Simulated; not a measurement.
# Rb2AgPdF6 (Fm-3m): single point from an input typed as a dict

The task is a single point from an input typed as a dict, for Rb2AgPdF6 (Fm-3m).

Computed with an electronic-structure code through its Python package. Level of theory: DFT PBEsol, plane waves, PAW.

### 1 Starting point

The structure is cubic, space group Fm-3m (No. 225). The conventional cell has a = 8.665 Å, b = 8.665 Å, c = 8.665 Å, α = 90.00°, β = 90.00°, γ = 90.00°. Around Rb (site symmetry -43m) lie 12 F at 3.07 Å. Ag (site symmetry m-3m) has 6 F at 2.26 Å as nearest neighbours. Around Pd (site symmetry m-3m) lie 6 F at 2.07 Å. Around F (site symmetry 4mm) lie 1 Pd at 2.07 Å and 1 Ag at 2.26 Å.

The script holds or builds the structure itself.

### 2 The script

Input file rb2agpdf6_deck.py:

```python
'''Rb2AgPdF6 from an input typed as a mapping.'''

import warnings

import dft as az
import numpy as np

warnings.simplefilter('ignore', az.DeckWarning)

deck = {
    'crystal': {
        'lattice': [[0.0, 4.33262, 4.33262], [4.33262, 0.0, 4.33262], [4.33262, 4.33262, 0.0]],
        'atoms': [
            {'symbol': 'Rb', 'position': [0.25, 0.25, 0.25]},
            {'symbol': 'Rb', 'position': [0.75, 0.75, 0.75]},
            {'symbol': 'Ag', 'position': [0.5, 0.5, 0.5]},
            {'symbol': 'Pd', 'position': [0.0, 0.0, 0.0]},
            {'symbol': 'F', 'position': [0.239082, 0.239082, 0.760918]},
            {'symbol': 'F', 'position': [0.239082, 0.760918, 0.760918]},
            {'symbol': 'F', 'position': [0.760918, 0.760918, 0.239082]},
            {'symbol': 'F', 'position': [0.239082, 0.760918, 0.239082]},
            {'symbol': 'F', 'position': [0.760918, 0.239082, 0.760918]},
            {'symbol': 'F', 'position': [0.760918, 0.239082, 0.239082]},
        ],
    },
    'kpoints': {'mp_grid': {'grid': [6, 6, 6]}},
    'hamiltonian': {'xc': 'pbesol'},
    'scf': {
        'occupations': {'method': 'fermi_dirac', 'width': 0.15},
        'algorithm': 'direct_min',
    },
    'output': {'forces': True, 'stress': True},
}

done = az.Session.from_dict(deck).plan().execute()
summary = done.report

print('%-22s %14.5f eV' % ('F = E - TS', summary['free_energy_ev']))
print('%-22s %14.5f eV' % ('E', summary['internal_energy_ev']))
print('%-22s %14.5f eV' % ('Harris-Foulkes', summary['harris_foulkes_ev']))
print('%-22s %14.5f eV' % ('Fermi level', summary['fermi_energy_ev']))

# pressure is a third of the trace
stress = np.array(summary['stress_gpa'])
print(f'pressure {np.trace(stress) / 3:.3f} GPa')
print('stress tensor, GPa, positive in compression')
print(np.round(stress, 3) + 0.0)
```

### 3 Running it

On the command line:

```sh
$ python rb2agpdf6_deck.py
```

What it wrote:

```text
F = E - TS               -25667.69583 eV
E                        -25667.48448 eV
Harris-Foulkes           -25667.69583 eV
Fermi level                   6.63532 eV
pressure -0.690 GPa
stress tensor, GPa, positive in compression
[[-0.69  0.    0.  ]
 [ 0.   -0.69  0.  ]
 [ 0.    0.   -0.69]]
```

It took 51 s on 1 thread of Intel Xeon Platinum 8488C (Sapphire Rapids), shared host; peak memory 0.81 GiB.

Lines on the test bed's own set-up are left out of the output.

### 4 The run's own record

From the engine's report, whether the script printed it or not:

| item | value |
| --- | --- |
| SCF cycles in all | 6 |
| k-points solved | 16 |
| plane waves | 3143 |
| bands | 60 |
| valence electrons | 97 |
| free energy (eV) | -25667.69583 |
| Fermi level (eV) | 6.635 |
| pressure (GPa; positive when compressed) | -0.69 |

### 5 Again, from the shell

The engine's input of that run, saved to a file, gives the whole log.

Input file input.yaml:

```yaml
crystal:
  lattice:
    - [0.0, 4.33262, 4.33262]
    - [4.33262, 0.0, 4.33262]
    - [4.33262, 4.33262, 0.0]
  atoms:
    - { symbol: Rb, position: [0.25, 0.25, 0.25] }
    - { symbol: Rb, position: [0.75, 0.75, 0.75] }
    - { symbol: Ag, position: [0.5, 0.5, 0.5] }
    - { symbol: Pd, position: [0.0, 0.0, 0.0] }
    - { symbol: F, position: [0.239082, 0.239082, 0.760918] }
    - { symbol: F, position: [0.239082, 0.760918, 0.760918] }
    - { symbol: F, position: [0.760918, 0.760918, 0.239082] }
    - { symbol: F, position: [0.239082, 0.760918, 0.239082] }
    - { symbol: F, position: [0.760918, 0.239082, 0.760918] }
    - { symbol: F, position: [0.760918, 0.239082, 0.239082] }
kpoints:
  mp_grid: { grid: [6, 6, 6] }
hamiltonian:
  xc: pbesol
scf:
  occupations: { method: fermi_dirac, width: 0.15 }
  algorithm: direct_min
output:
  forces: true
  stress: true
```

On the command line:

```sh
$ dft run input.yaml --threads 1 --pin off --max-ram 3072MiB --backend cpu --events-out ev --progress --plain --runs-dir out
```

What it wrote:

```text
Warning: RAYON_NUM_THREADS=1 ignored (pool sized by the plan → 1); use --threads N
band count auto-derived: 60 (N_el = 97.0; filled up to band 49; 59 by the electrons, moments and atoms)
Engine: dft, x86_64-unknown-linux-gnu
Pseudopotentials: kind: paw
Pseudopotential: Rb, paw, valence charge 9, recommended cutoff 420 eV (normal), Rb.paw
Pseudopotential: Ag, paw, valence charge 19, recommended cutoff 420 eV (normal), Ag.paw
Pseudopotential: Pd, paw, valence charge 18, recommended cutoff 420 eV (normal), Pd.paw
Pseudopotential: F, paw, valence charge 7, recommended cutoff 420 eV (normal), F.paw
Functional definition: PBEsol
  exchange = pbesol_x
  correlation = pbesol_c
Crystal: 10 atoms, lattice volume = 162.660 Å³
Basis set: ecut = 420 eV, 3143 PW (Γ), exchange–correlation on 90×90×90 points (8 copies of the dense FFT grid, shifted against one another)
Bands: 60, of which v1, the nominal top of the filled ones, is band 49 counted from 1 (48 counted from 0)
Symmetry: 48 space group operations
Space group: Fm-3m (ITA 225), of the structure as read, at distance tolerance 5.5e-5 Å
k-points: 16 of 216
Non-local potential: Rb, projectors of the file, l = 0: 3, l = 1: 2, l = 2: 2
Non-local potential: Ag, projectors of the file, l = 0: 3, l = 1: 2, l = 2: 2, l = 3: 1
Non-local potential: Pd, projectors of the file, l = 0: 2, l = 1: 2, l = 2: 2, l = 3: 1
Non-local potential: F, projectors of the file, l = 0: 2, l = 1: 2, l = 2: 1
PAW form: soft (Blöchl's): semilocal exchange-correlation on the pseudo side does not see the compensation charge
PAW frozen core: Rb, regenerated for the run's functional, and the local potential with it (the file was generated under x = pbe(κ = 0.804, μ = 0.2195149727645171), c = pbe(β = 0.06672455060314922))
PAW frozen core: Ag, regenerated for the run's functional, and the local potential with it (the file was generated under x = pbe(κ = 0.804, μ = 0.2195149727645171), c = pbe(β = 0.06672455060314922))
PAW frozen core: Pd, regenerated for the run's functional, and the local potential with it (the file was generated under x = pbe(κ = 0.804, μ = 0.2195149727645171), c = pbe(β = 0.06672455060314922))
PAW frozen core: F, regenerated for the run's functional, and the local potential with it (the file was generated under x = pbe(κ = 0.804, μ = 0.2195149727645171), c = pbe(β = 0.06672455060314922))
PAW one-centre angular grid: Rb, 110 points (default); XC on 64 Gauss nodes
PAW one-centre angular grid: Ag, 590 points (default); XC on 64 Gauss nodes
PAW one-centre angular grid: Pd, 590 points (default); XC on 64 Gauss nodes
PAW one-centre angular grid: F, 110 points (default); XC on 64 Gauss nodes
Initial density: superposition of atomic densities (neutral atoms: chi_scale 0, normalization atom), corrected by the library's trained network
Initial wavefunctions: pseudopotential atomic-orbital guess
Functional: x = pbesol(κ = 0.804, μ = 0.12345679012345678), c = pbesol(β = 0.046)
SCF iter   1: F=—  HF=-25667.764177 eV  |F-HF|=—  |Δ(HF+E_count)|=         —  Δρ=1.61e-2  dr2=3.43e-1  ethr=1.77e-3  ⟨swp⟩=13.6  Hψ=4559  notcnv=0
preconditioner: auto → LDOS  [metal: Δε(μ)=0.108 eV  Ē_g=14.856 eV  σ=0.150 eV  W_gap=0.18  n_scr=50 (ndim 8)  ℏωp=26.2 eV  f_vac=0.080  D(μ)=2.90/eV (n_scr^D=14)  β→1.0]
SCF iter   2: F=—  HF=-25667.742374 eV  |F-HF|=—  |Δ(HF+E_count)|=   2.18e-2  Δρ=1.23e-2  dr2=1.45e-1  ethr=3.53e-4  ⟨swp⟩=4.2  Hψ=2739  notcnv=0  defer=2
SCF iter   3: F=—  HF=-25667.699475 eV  |F-HF|=—  |Δ(HF+E_count)|=   4.29e-2  Δρ=3.01e-3  dr2=2.43e-2  ethr=1.49e-4  ⟨swp⟩=3.7  Hψ=1970  notcnv=0  defer=1
iter 4 solved again at ethr=1.78e-7 eV; its pass at ethr=2.51e-5 eV (dr2=1.73e-4 eV) is discarded
SCF iter   4: F=—  HF=-25667.695880 eV  |F-HF|=—  |Δ(HF+E_count)|=   3.60e-3  Δρ=3.53e-4  dr2=1.72e-4  ethr=1.78e-7  ⟨swp⟩=3.4  Hψ=3905  notcnv=0
SCF iter   5: F=—  HF=-25667.695829 eV  |F-HF|=—  |Δ(HF+E_count)|=   5.02e-5  Δρ=2.03e-5  dr2=4.07e-7  ethr=1.77e-7  ⟨swp⟩=2.4  Hψ=1768  notcnv=0
SCF iter   6: F=-25667.695830 eV  HF=-25667.695830 eV  |F-HF|=1.86e-8  |Δ(HF+E_count)|=   1.66e-7  Δρ=4.76e-6  dr2=2.06e-8  ethr=4.20e-10  ⟨swp⟩=4.0  Hψ=2890  notcnv=0
the search or the solves at the SCF's close seem to have found levels that the self-consistency loop had missed (the run counts 1). By its estimate they hold under 1e-12 electrons; where the run keeps them, the occupations were computed again with them
SCF 1 converged in 6 iterations: F = -25667.695830 eV  dr2 = 2.06e-8
  Residual-converged pass: ⟨swp⟩=3.0  Hψ=2180  notcnv=0  max |occ|·‖R‖ = 5.2e-6 eV (tolerance 6.7e-6 eV)  dr2=2.04e-8  dr2_onsite=3.33e-9  max |Δocc| = 2.5e-11
SCF converged after 6 iterations
Stability not checked: this state was not tested for a lower state beside it, because a direct minimisation reached the state, and no test of it is asked (direct_minimisation; see scf.lower_state_search)
Free energy (F): -25667.695830 eV
Harris-Foulkes:  -25667.695830 eV  (|F-HF|=1.86e-8)
Internal energy: -25667.484485 eV  (E = F + TS)
E sigma→0 (E₀):  -25667.590157 eV
Entropy (-TS):   -0.211345 eV (-21.134 meV/atom)
Fermi energy:    6.635322 eV
--- Per-component energies (eV) ---
  E_band       = -1030.381609
  E_kinetic    = 2652.455279
  E_local      = -11211.929839  (includes V_loc(G=0)·N_el)
  E_nonlocal   = 1100.421263
  E_hartree    = 4479.516661
  E_xc         = -1076.545158
  E_vxc        = -1319.709888  (∫ρ·V_xc dr)
  E_paw        = -13819.453624  (= ΣΔE_a)
  E_vpaw       = -1210.678213  (= ΣTr[D̂ρ^β])
  E_aug_tail   = 0.012586  (compensation charges beyond the density's cutoff)
  E_ewald      = -7793.088913
  E_core_change = 1.127260  (= ΣΔE_core)
  E_smearing   = -0.211345  (= −TS)
  E_closure    = -0.000000  (closes the sum)
  Σ components = -25667.695830   (vs F -25667.695830, Δ=0.00e0)
--- Forces (eV/Å), atoms counted from 1 ---
  atom   1  Rb    -0.00000000     0.00000000     0.00000000
  atom   2  Rb    -0.00000000     0.00000000     0.00000000
  atom   3  Ag     0.00000000    -0.00000000    -0.00000000
  atom   4  Pd     0.00000000    -0.00000000     0.00000000
  atom   5  F      0.00000000    -0.00000000    -0.11403505
  atom   6  F      0.11403505    -0.00000000    -0.00000000
  atom   7  F      0.00000000    -0.00000000     0.11403505
  atom   8  F     -0.00000000    -0.11403505    -0.00000000
  atom   9  F      0.00000000     0.11403505     0.00000000
  atom  10  F     -0.11403505     0.00000000    -0.00000000
  max |Σ_I F_I| component: 2.77e-17 eV/Å
--- Stress (GPa, compression-positive) ---
       -0.689891       0.000000      -0.000000
        0.000000      -0.689891       0.000000
        0.000000      -0.000000      -0.689891
  P = ⅓ Tr σ = -0.6899 GPa (-6.899 kbar)
--- Band table (eV; the first three rows and the last of 16) ---
  k-point 0: bands = ["-83.7196", "-78.3315", "-47.2702", "-47.2702", "-47.2702", "-44.0687", "-44.0687", "-44.0687", "-18.9024", "-18.8339", "-16.2969", "-16.0199", "-16.0199", "-15.9999", "-15.9999", "-15.9999", "-3.2552", "-3.2552", "-3.2552", "-3.0019", "-3.0019", "-3.0019", "-0.2183", "-0.0990", "-0.0990", "1.3702", "1.3702", "1.3702", "1.4387", "1.4387", "1.4387", "2.7855", "2.7855", "2.7855", "2.9270", "2.9270", "2.9270", "3.2398", "3.2398", "3.2398", "3.8083", "3.8083", "3.8083", "4.3367", "4.3367", "5.2502", "5.2502", "5.2502", "7.5591", "7.5591", "9.0164", "12.8480", "12.8480", "12.8480", "12.9869", "12.9869", "14.4462", "15.8841", "15.8841", "15.8841"]
  k-point 1: bands = ["-83.7196", "-78.3315", "-47.2702", "-47.2702", "-47.2702", "-44.0687", "-44.0687", "-44.0687", "-18.8956", "-18.8365", "-16.2872", "-16.0227", "-16.0227", "-16.0202", "-15.9977", "-15.9977", "-3.2265", "-3.2265", "-3.1940", "-3.0063", "-3.0063", "-2.9796", "-0.1200", "-0.0382", "-0.0382", "1.2476", "1.2606", "1.2606", "1.3939", "1.4649", "1.4649", "2.6106", "2.6106", "2.6574", "2.8120", "2.8447", "2.8447", "3.1833", "3.1833", "3.2107", "3.9422", "3.9637", "3.9637", "4.5962", "4.5962", "5.1981", "5.2083", "5.2083", "7.3961", "7.3961", "9.3458", "12.7107", "13.0717", "13.0717", "13.1847", "13.1847", "14.7199", "15.6374", "15.8168", "15.8168"]
  k-point 2: bands = ["-83.7196", "-78.3315", "-47.2702", "-47.2702", "-47.2702", "-44.0687", "-44.0687", "-44.0687", "-18.8788", "-18.8448", "-16.2612", "-16.0675", "-16.0271", "-16.0271", "-15.9943", "-15.9943", "-3.1561", "-3.1561", "-3.0582", "-3.0275", "-3.0275", "-2.9404", "0.1224", "0.1224", "0.1448", "0.9421", "1.0029", "1.0029", "1.3433", "1.5395", "1.5395", "2.1502", "2.2866", "2.2866", "2.7894", "2.7894", "2.8821", "3.0565", "3.0565", "3.1354", "4.1743", "4.2209", "4.2209", "5.0659", "5.0963", "5.0963", "5.1281", "5.1281", "7.0060", "7.0060", "10.1518", "12.2577", "13.5531", "13.5531", "13.7503", "13.7503", "14.8751", "15.2952", "15.5468", "15.5468"]
  k-point 15: bands = ["-83.7196", "-78.3315", "-47.2702", "-47.2702", "-47.2702", "-44.0687", "-44.0687", "-44.0687", "-18.8620", "-18.8513", "-16.2539", "-16.1224", "-16.0228", "-16.0025", "-16.0008", "-15.9937", "-3.1035", "-3.0770", "-3.0613", "-2.9845", "-2.9190", "-2.8817", "-0.2458", "-0.0466", "0.1537", "0.9846", "1.1168", "1.4216", "1.4252", "1.5387", "1.6390", "2.1748", "2.2813", "2.5091", "2.5219", "2.6533", "2.6535", "2.6972", "2.8701", "3.1466", "4.0780", "4.3849", "4.4634", "4.6561", "4.8736", "5.0846", "5.1187", "5.1338", "6.5313", "7.2583", "11.6118", "12.5900", "13.0075", "13.3884", "14.0636", "14.5832", "14.6067", "15.3666", "15.4350", "15.7002"]
```

It took 36 s on 1 thread of Intel Xeon Platinum 8488C (Sapphire Rapids), shared host; peak memory 0.77 GiB.

Script and command line differ by 0.000 meV in the energy.

### 6 Outcome

| quantity | value |
| --- | --- |
| free energy | -25667.6958 eV (-2566.7696 eV/atom) |
| gap on the mesh | none |
| pressure | -0.69 GPa |
| largest force | 0.114 eV/Å |

What this shows: Filled and empty levels meet on the mesh: no gap at this level. The pressure of -0.7 GPa means that the cell would shrink if relaxed at this level. Forces reach 0.11 eV/Å, so the atoms aren't at rest. Notes:
- The cell holds an odd number of electrons and is run without spin, so a magnetic state may lie lower.
- The mesh is modest for a metal, so energies can be off by several to tens of meV an atom and pressures by half a GPa or more; differences at equal mesh fare better.
- An absolute Fermi energy rests on an arbitrary zero of the periodic potential and has no direct meaning.
- A Fermi-Dirac width this large means warm electrons, whose thermal share enters the free energy.
- The structure comes from a database of computed cells and needn't be a stable or known phase.
